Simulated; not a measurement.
**MgB2: response to strain**

MgB2 is deformed so: zz strain of +2 %. What stress and forces result, by LAPW, PAW and all-electron datasets made for the crystal?

Computed with an electronic-structure code (DFT PBE, scalar-relativistic, unless a step's input says otherwise).

### Step 1. The starting structure

Symmetry: P6/mmm, No. 191, hexagonal system. Conventional cell: a = 3.085 Å, b = 3.085 Å, c = 3.523 Å, α = 90.00°, β = 90.00°, γ = 120.00°. Mg (site symmetry 6/mmm) has 12 B at 2.51 Å as nearest neighbours. B (site symmetry -6m2) has 3 B at 1.78 Å and 6 Mg at 2.51 Å as nearest neighbours.

As a file:

```cif
data_structure
_symmetry_space_group_name_H-M 'P6/mmm'
_symmetry_Int_Tables_number 191
_cell_length_a 3.0850
_cell_length_b 3.0850
_cell_length_c 3.5230
_cell_angle_alpha 90.000
_cell_angle_beta 90.000
_cell_angle_gamma 120.000
_cell_volume 29.04
loop_
_atom_site_label
_atom_site_type_symbol
_atom_site_symmetry_multiplicity
_atom_site_Wyckoff_symbol
_atom_site_fract_x
_atom_site_fract_y
_atom_site_fract_z
_atom_site_occupancy
Mg1 Mg 1 a 0.00000 0.00000 0.00000 1
B1 B 2 d 0.33333 0.66667 0.50000 1
```

The file gives the conventional cell by its symmetry; the runs use the cell typed in the input.

Atoms are numbered in the order of the input: Mg1, B2, B3.

### Step 2. After the deformation

Space group P6/mmm before, P6/mmm after.

### Step 3. LAPW, all electrons

The input, input.yaml:

```yaml
crystal:
  lattice:
    - [3.0850007055, 0.0, 0.0]
    - [-1.5425003528, 2.6716889817, 0.0]
    - [0.0, 0.0, 3.59346]
  atoms:
    - { symbol: Mg, position: [0.0, 0.0, 0.0] }
    - { symbol: B, position: [0.3333333333, 0.6666666667, 0.5] }
    - { symbol: B, position: [0.6666666667, 0.3333333333, 0.5] }
kpoints:
  mp_grid: { grid: [12, 12, 9] }
  band_path:
    path:
      - [0.0, 0.0, 0.0]
      - [0.5, 0.0, 0.0]
      - [0.3333333333, 0.3333333333, 0.0]
      - [0.0, 0.0, 0.0]
      - [0.0, 0.0, 0.5]
      - [0.5, 0.0, 0.5]
      - [0.3333333333, 0.3333333333, 0.5]
      - [0.0, 0.0, 0.5]
      - [0.5, 0.0, 0.5]
    npoints: 5
scf:
  occupations: { method: fermi_dirac, width: 0.05 }
hamiltonian:
  xc: pbe
  pseudopotentials: { kind: all_electron, lapw: { basis_error: 0.0005 } }
output:
  forces: true
  stress: true
  eigenvalues: true
```

Command:

```console
> dft run input.yaml --threads 1 --pin off --max-ram 6144MiB --backend cpu --events-out ev --progress --plain --runs-dir out
```

Log (excerpt; [...] marks lines left out):

```text
LAPW: plane waves up to 9.238 Å⁻¹, error target 5.0e-4 eV per atom; small_component_spin mean_spin; B in spheres of 0.891 Å, 5 of its electrons in bands, Dirac shells []; Mg in spheres of 1.092 Å, 10 of its electrons in bands, Dirac shells []
[...]
Pseudopotentials: kind: all_electron
Pseudopotential: Mg, LAPW, valence charge 10, Koelling and Harmon's equation, gaussian nucleus
Pseudopotential: B, LAPW, valence charge 5, Koelling and Harmon's equation, gaussian nucleus
Functional definition: PBE
[...]
Crystal: 3 atoms, lattice volume = 29.618 Å³
Basis set: ecut = 325.11609428731043 eV, 401 PW (Γ), exchange–correlation at level 2
Bands: 14, of which v1, the nominal top of the filled ones, is band 10 counted from 1 (9 counted from 0)
Symmetry: 24 space group operations
Space group: P6/mmm (ITA 191), of the structure as read, at distance tolerance 3.1e-5 Å
k-points: 95 of 1296
[...]
SCF iter   1: F=—  HF=-6805.871707 eV  |F-HF|=—  |Δ(HF+E_count)|=         —  Δρ=8.50e-2  dr2=4.26e0  ethr=2.13e-2  ⟨swp⟩=2.0  Hψ=9616  notcnv=0
[...]
the basis was enlarged: its passes take 241.5 KiB over the memory plan, 1 of 1 planned eigensolver slots
[...]
SCF iter   8: F=-6804.152480 eV  HF=-6804.152480 eV  |F-HF|=1.10e-9  |Δ(HF+E_count)|=   4.70e-8  Δρ=1.57e-6  dr2=1.14e-9  ethr=5.03e-10  ⟨swp⟩=3.0  Hψ=3455  notcnv=0
[...]
NSCF: frozen V_eff on 41 k-points
SCF converged after 8 iterations
Free energy (F): -6804.152480 eV
[...]
E sigma→0 (E₀):  -6804.149884 eV
Entropy (-TS):   -0.005193 eV (-1.731 meV/atom)
Fermi energy:    8.922260 eV
[...]
--- Forces (eV/Å), atoms counted from 1 ---
  atom   1  Mg     0.00000000     0.00000000     0.00000000
  atom   2  B     -0.00000000    -0.00000000     0.00000000
  atom   3  B     -0.00000000     0.00000000     0.00000000
[...]
--- Stress (GPa, compression-positive) ---
       -1.884855      -0.000000       0.000000
       -0.000000      -1.884855       0.000000
        0.000000       0.000000      -5.592556
  P = ⅓ Tr σ = -3.1208 GPa (-31.208 kbar)
--- Band table (eV; the first three rows and the last of 95) ---
  k-point 0: bands = ["-163.3004", "-163.2871", "-66.3086", "-33.0606", "-33.0606", "-33.0438", "-3.3397", "5.8838", "9.3988", "9.3988", "10.2562", "15.3795", "15.3795", "17.1411"]
[...]
```

Run time: 14 s. Hardware: 1 thread of Arm Neoverse V2, shared host; peak memory 0.35 GiB.

Result: pressure -3.12 GPa; no gap.

### Step 4. PAW on the default files

The input, input.yaml:

```yaml
crystal:
  lattice:
    - [3.0850007055, 0.0, 0.0]
    - [-1.5425003528, 2.6716889817, 0.0]
    - [0.0, 0.0, 3.59346]
  atoms:
    - { symbol: Mg, position: [0.0, 0.0, 0.0] }
    - { symbol: B, position: [0.3333333333, 0.6666666667, 0.5] }
    - { symbol: B, position: [0.6666666667, 0.3333333333, 0.5] }
kpoints:
  mp_grid: { grid: [12, 12, 9] }
scf:
  occupations: { method: fermi_dirac, width: 0.05 }
hamiltonian:
  xc: pbe
  pseudopotentials: { kind: paw }
output:
  forces: true
  stress: true
  eigenvalues: true
  efg: { contact_densities: true }
  write_density: true
  write_potential: true
  elf: true
  volumetric_format: npy
```

Command:

```console
> dft run input.yaml --threads 1 --pin off --max-ram 6144MiB --backend cpu --events-out ev --progress --plain --runs-dir out
```

Log (excerpt; [...] marks lines left out):

```text
[...]
Pseudopotentials: kind: paw
Pseudopotential: Mg, paw, valence charge 10, recommended cutoff 420 eV (normal)
Pseudopotential: B, paw, valence charge 3, recommended cutoff 420 eV (normal)
[... 1 set-up line as earlier in the session ...]
[...]
Crystal: 3 atoms, lattice volume = 29.618 Å³
Basis set: ecut = 420 eV, 565 PW (Γ), exchange–correlation on 48×48×50 points (8 copies of the dense FFT grid, shifted against one another)
Bands: 12, of which v1, the nominal top of the filled ones, is band 8 counted from 1 (7 counted from 0)
[... 2 set-up lines as earlier in the session ...]
k-points: 95 of 1296
[...]
SCF iter   1: F=—  HF=-2236.015061 eV  |F-HF|=—  |Δ(HF+E_count)|=         —  Δρ=1.23e-3  dr2=4.70e-4  ethr=1.77e-3  ⟨swp⟩=5.2  Hψ=6124  notcnv=0
[...]
--- Stress (GPa, compression-positive) ---
       -1.832686      -0.000000       0.000000
       -0.000000      -1.832686       0.000000
        0.000000       0.000000      -5.570615
  P = ⅓ Tr σ = -3.0787 GPa (-30.787 kbar)
--- PAW observables at the nuclei: V_zz in 10²¹ V/m², potentials from the cell's mean, atoms counted from 1 ---
  atom   1  Mg V_zz =    -0.299774   η = 0.0000   by run symmetry: allowed
            electrostatic potential = -1102.899244 V   contact ρ = 7797.278340 e/Å³
  atom   2  B  V_zz =    +1.747086   η = 0.0000   by run symmetry: allowed
            electrostatic potential = -325.636479 V   contact ρ = 486.572927 e/Å³
  atom   3  B  V_zz =    +1.747086   η = 0.0000   by run symmetry: allowed
            electrostatic potential = -325.636479 V   contact ρ = 486.572927 e/Å³
--- Band table (eV; the first three rows and the last of 95) ---
  k-point 0: bands = ["-66.2521", "-33.0015", "-33.0015", "-32.9826", "-3.2938", "5.9324", "9.4484", "9.4484", "10.3053", "15.4279", "15.4279", "17.1809"]
[...]
```

It took 2.9 s on 1 thread of Arm Neoverse V2, shared host; peak memory 0.32 GiB.

This run gives: pressure -3.08 GPa; no gap; Vzz Mg1 -0.30 (η = 0.00), B2 1.75 (η = 0.00) (10²¹ V/m²).

Density in a lattice plane of the grid's cell (edges 3.09 and 3.09 Å, at 0.500 of the third edge), which holds B.

Ten even steps from ' ' (0.10 e/Å³) to '@' (0.87 e/Å³):
```
        ..::--==**##%%@@@@%%##**==--::..        
    ....::--==**##%%@@@@@@%%##++==--::..        
  ....::--==**##%%@@@@@@@@##**++--::::....      
..::::--==**####%%%%%%%%%%##**++----::..........
::--==++**####****++****####**++==--::::::..::::
==++++######**==----++##%%##**++====------------
++**##%%%%##++----==**%%@@%%##**++++==========++
##%%%%@@@@##++==++**%%@@@@%%####******++********
%%@@@@@@@@%%****##%%@@@@@@@@%%%%############%%%%
@@@@@@@@%%%%##%%%%@@@@@@@@@@@@@@%%%%##%%%%@@@@@@
%%%%%%############%%%%@@@@@@@@%%##****%%@@@@@@@@
##********++******####%%@@@@%%**++==++##@@@@%%%%
++++==========++++**##%%@@%%**==----++##%%%%##**
==------------====++**##%%##++----==**######++++
::::::..::::::--==++**####****++****####**++==--
............::----++**##%%%%%%%%%%####**==--::::
        ....::::--++**##@@@@@@@@%%##**==--::....
          ..::--==++##%%@@@@@@%%##**==--::....  
          ..::--==**##%%@@@@%%##**==--::..      
        ....::--++**##%%@@%%##**++--::....      
```
Columns run along the first of these edges and rows up along the second, over one cell in 24 and 20 even steps from the bottom left corner. Atoms in the plane (fractional): B at (0.33, 0.67), B at (0.67, 0.33).

ELF in the same plane.

Values, 12 rows by 12 columns:
```
0.10 0.21 0.41 0.63 0.77 0.84 0.84 0.78 0.64 0.41 0.21 0.11
0.26 0.41 0.54 0.57 0.52 0.50 0.55 0.60 0.56 0.41 0.26 0.21
0.53 0.63 0.57 0.29 0.06 0.06 0.29 0.58 0.63 0.53 0.41 0.41
0.76 0.77 0.52 0.06 0.01 0.12 0.55 0.77 0.76 0.63 0.56 0.64
0.88 0.84 0.50 0.06 0.12 0.51 0.84 0.87 0.77 0.58 0.60 0.78
0.92 0.84 0.55 0.29 0.55 0.84 0.92 0.84 0.55 0.29 0.55 0.84
0.88 0.78 0.60 0.58 0.77 0.87 0.84 0.51 0.12 0.06 0.50 0.84
0.76 0.64 0.56 0.63 0.76 0.77 0.55 0.12 0.01 0.06 0.52 0.77
0.53 0.41 0.41 0.53 0.63 0.58 0.29 0.06 0.06 0.29 0.57 0.63
0.26 0.21 0.26 0.41 0.56 0.60 0.55 0.50 0.52 0.57 0.54 0.41
0.10 0.11 0.21 0.41 0.64 0.78 0.84 0.84 0.77 0.63 0.41 0.21
0.06 0.10 0.26 0.53 0.76 0.88 0.92 0.88 0.76 0.53 0.26 0.10
```
Columns run along the first of these edges and rows up along the second, over one cell in 12 and 12 even steps from the bottom left corner. Atoms in the plane (fractional): B at (0.33, 0.67), B at (0.67, 0.33).

Both are smooth fields of the valence electrons: close to the nuclei they are not physical.

Outside the cores ELF peaks at 0.92 on the B–B line, 0.9 Å from B.

### Step 5. All-electron PAW on datasets made for the crystal

input.yaml: that of step 4 with these lines changed.

```diff
@@ -15,3 +15,3 @@
   xc: pbe
-  pseudopotentials: { kind: paw }
+  pseudopotentials: { kind: all_electron, datasets: crystal }
 output:
@@ -21,5 +21 @@
   efg: { contact_densities: true }
-  write_density: true
-  write_potential: true
-  elf: true
-  volumetric_format: npy
```

Command:

```console
> dft run input.yaml --threads 1 --pin off --max-ram 6144MiB --backend cpu --events-out ev --progress --plain --runs-dir out
```

Log (excerpt; [...] marks lines left out):

```text
[...]
[... 1 set-up line as earlier in the session ...]
Pseudopotential: Mg, paw, valence charge 10, recommended cutoff 320 eV (normal), Koelling and Harmon's equation, gaussian nucleus
Pseudopotential: B, paw, valence charge 3, recommended cutoff 320 eV (normal), Koelling and Harmon's equation, gaussian nucleus
[... 1 set-up line as earlier in the session ...]
[...]
Crystal: 3 atoms, lattice volume = 29.618 Å³
Basis set: ecut = 320 eV, 377 PW (Γ), exchange–correlation on 36×36×48 points (8 copies of the dense FFT grid, shifted against one another)
Bands: 8, of which v1, the nominal top of the filled ones, is band 4 counted from 1 (3 counted from 0)
[... 2 set-up lines as earlier in the session ...]
k-points: 95 of 1296
[...]
  atom   3  B     -0.00000000     0.00000000     0.00000000
[...]
--- Stress (GPa, compression-positive) ---
       -1.885469      -0.000000       0.000000
       -0.000000      -1.885469       0.000000
        0.000000       0.000000      -5.591831
  P = ⅓ Tr σ = -3.1209 GPa (-31.209 kbar)
  It holds what live shells' own plane waves past their cutoff add
--- PAW observables at the nuclei: V_zz in 10²¹ V/m², potentials from the cell's mean, atoms counted from 1 ---
  atom   1  Mg V_zz =    -0.288954   η = 0.0000   by run symmetry: allowed
            electrostatic potential = -1102.848588 V   contact ρ = 7801.647261 e/Å³
  atom   2  B  V_zz =    +1.779286   η = 0.0000   by run symmetry: allowed
            electrostatic potential = -325.676663 V   contact ρ = 486.594393 e/Å³
  atom   3  B  V_zz =    +1.779286   η = 0.0000   by run symmetry: allowed
            electrostatic potential = -325.676663 V   contact ρ = 486.594393 e/Å³
--- Band table (eV; the first three rows and the last of 95) ---
  k-point 0: bands = ["-3.3397", "5.8838", "9.3987", "9.3987", "10.2562", "15.3795"]
[...]
```

Wall time 5.8 s (1 thread of Arm Neoverse V2, shared host); peak memory 0.41 GiB.

In short: pressure -3.12 GPa; no gap; Vzz Mg1 -0.29 (η = 0.00), B2 1.78 (η = 0.00) (10²¹ V/m²).

### Step 6. Stress and forces compared

Stress (GPa, compression positive):

| method | xx | yy | zz | yz | xz | xy |
| --- | --- | --- | --- | --- | --- | --- |
| LAPW | -1.88 | -1.88 | -5.59 | 0.00 | 0.00 | 0.00 |
| PAW | -1.83 | -1.83 | -5.57 | 0.00 | 0.00 | 0.00 |
| crystal datasets | -1.89 | -1.89 | -5.59 | 0.00 | 0.00 | 0.00 |

| method | pressure (GPa) | Vzz Mg1 (10²¹ V/m²) | Vzz B2 (10²¹ V/m²) | SCF cycles, all passes |
| --- | --- | --- | --- | --- |
| LAPW | -3.12 | – | – | 8 |
| PAW | -3.08 | -0.30 | 1.75 | 6 |
| crystal datasets | -3.12 | -0.29 | 1.78 | 8 |

### Step 7. What came out

| quantity | value |
| --- | --- |
| pressure | LAPW -3.12, PAW -3.08, crystal datasets -3.12 GPa |
| largest shear or deviatoric stress (LAPW) | 2.47 GPa |

What this shows: The largest part of the stress beyond the pressure is 2.47 GPa in size, in the zz component; the atoms are carried along and not relaxed. No run of the undeformed cell stands beside it, so the pressure holds what the given cell had before the change. PAW: stress within 0.05 GPa of LAPW. Crystal datasets: stress within 0.01 GPa of LAPW.
